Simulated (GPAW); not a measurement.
**FeRu in GPAW: convergence with k mesh**

FeRu:

```xyz
2
Lattice="2.6428 0.0000 0.0000 -1.3214 2.2887 0.0000 0.0000 0.0000 4.0702" Properties=species:S:1:pos:R:3 pbc="T T T"
Ru    1.3214    0.7629    0.0000
Fe    0.0000    0.0000    2.0351
```

The cell comes from a database or a generator and needn't be the stable form of this composition.

| Quantity | Value |
| --- | --- |
| Program | GPAW 26.7.0 |
| Task | convergence study |
| Functional | PBEsol |
| Potentials or basis | PAW data sets generated in the run's folder for this functional |
| Cutoff | 600 eV |
| Basis | pw |
| k mesh | 3 × 3 × 2 |
| Occupations | fermi-dirac, width 0.05 eV |
| Spin | collinear spin, ferromagnetic start |
| Starting moments | [1.0, 3.0] μB |

These are the settings of the first run; the series varies k mesh, with any setting tied to it.

Hardware: 1 thread of Intel(R) Xeon(R) Platinum 8488C (Sapphire Rapids), with other jobs on the host.

Question: The values tried are 3 × 3 × 2, 4 × 4 × 2, 5 × 5 × 3, 6 × 6 × 4, 7 × 7 × 4, 9 × 9 × 5, 10 × 10 × 6, 13 × 13 × 7, 15 × 15 × 9, loosest first. From which on does the pressure stay within 0.1 GPa of the tightest run that finished?

Answer: From 10 × 10 × 6 on.

```tsv
k mesh	energy less the tightest run, at zero smearing (meV/atom)	pressure (GPa)	largest site moment (μB)	SCF cycles	CPU time (s)	peak memory (GiB)
3 × 3 × 2	295.65	-2.79	1.02	19	25	0.14
4 × 4 × 2	-120.44	-15.24	0.00	24	29	0.15
5 × 5 × 3	16.28	-10.04	1.04	18	31	0.15
6 × 6 × 4	0.55	-11.78	0.55	18	39	0.16
7 × 7 × 4	not converged	-	-	-	-	-
9 × 9 × 5	-14.53	-12.81	0.22	24	64	0.17
10 × 10 × 6	4.84	-12.62	0.00	21	110	0.18
13 × 13 × 7	0.90	-12.64	0.00	20	130	0.21
15 × 15 × 9	0.00	-12.69	0.00	18	170	0.25
```

Against the tightest run, the energy stays within 1 meV/atom from 13 × 13 × 7 on; the largest site moment stays within 0.02 μB from 10 × 10 × 6 on. Meshes of other sizes hit other points, so gaps and Fermi surfaces needn't settle smoothly. The tightest run that finished is the yardstick and may itself not be fully converged.

Caveat, for the tightest run too: the starting moments collapsed, and a magnetic state may lie lower.
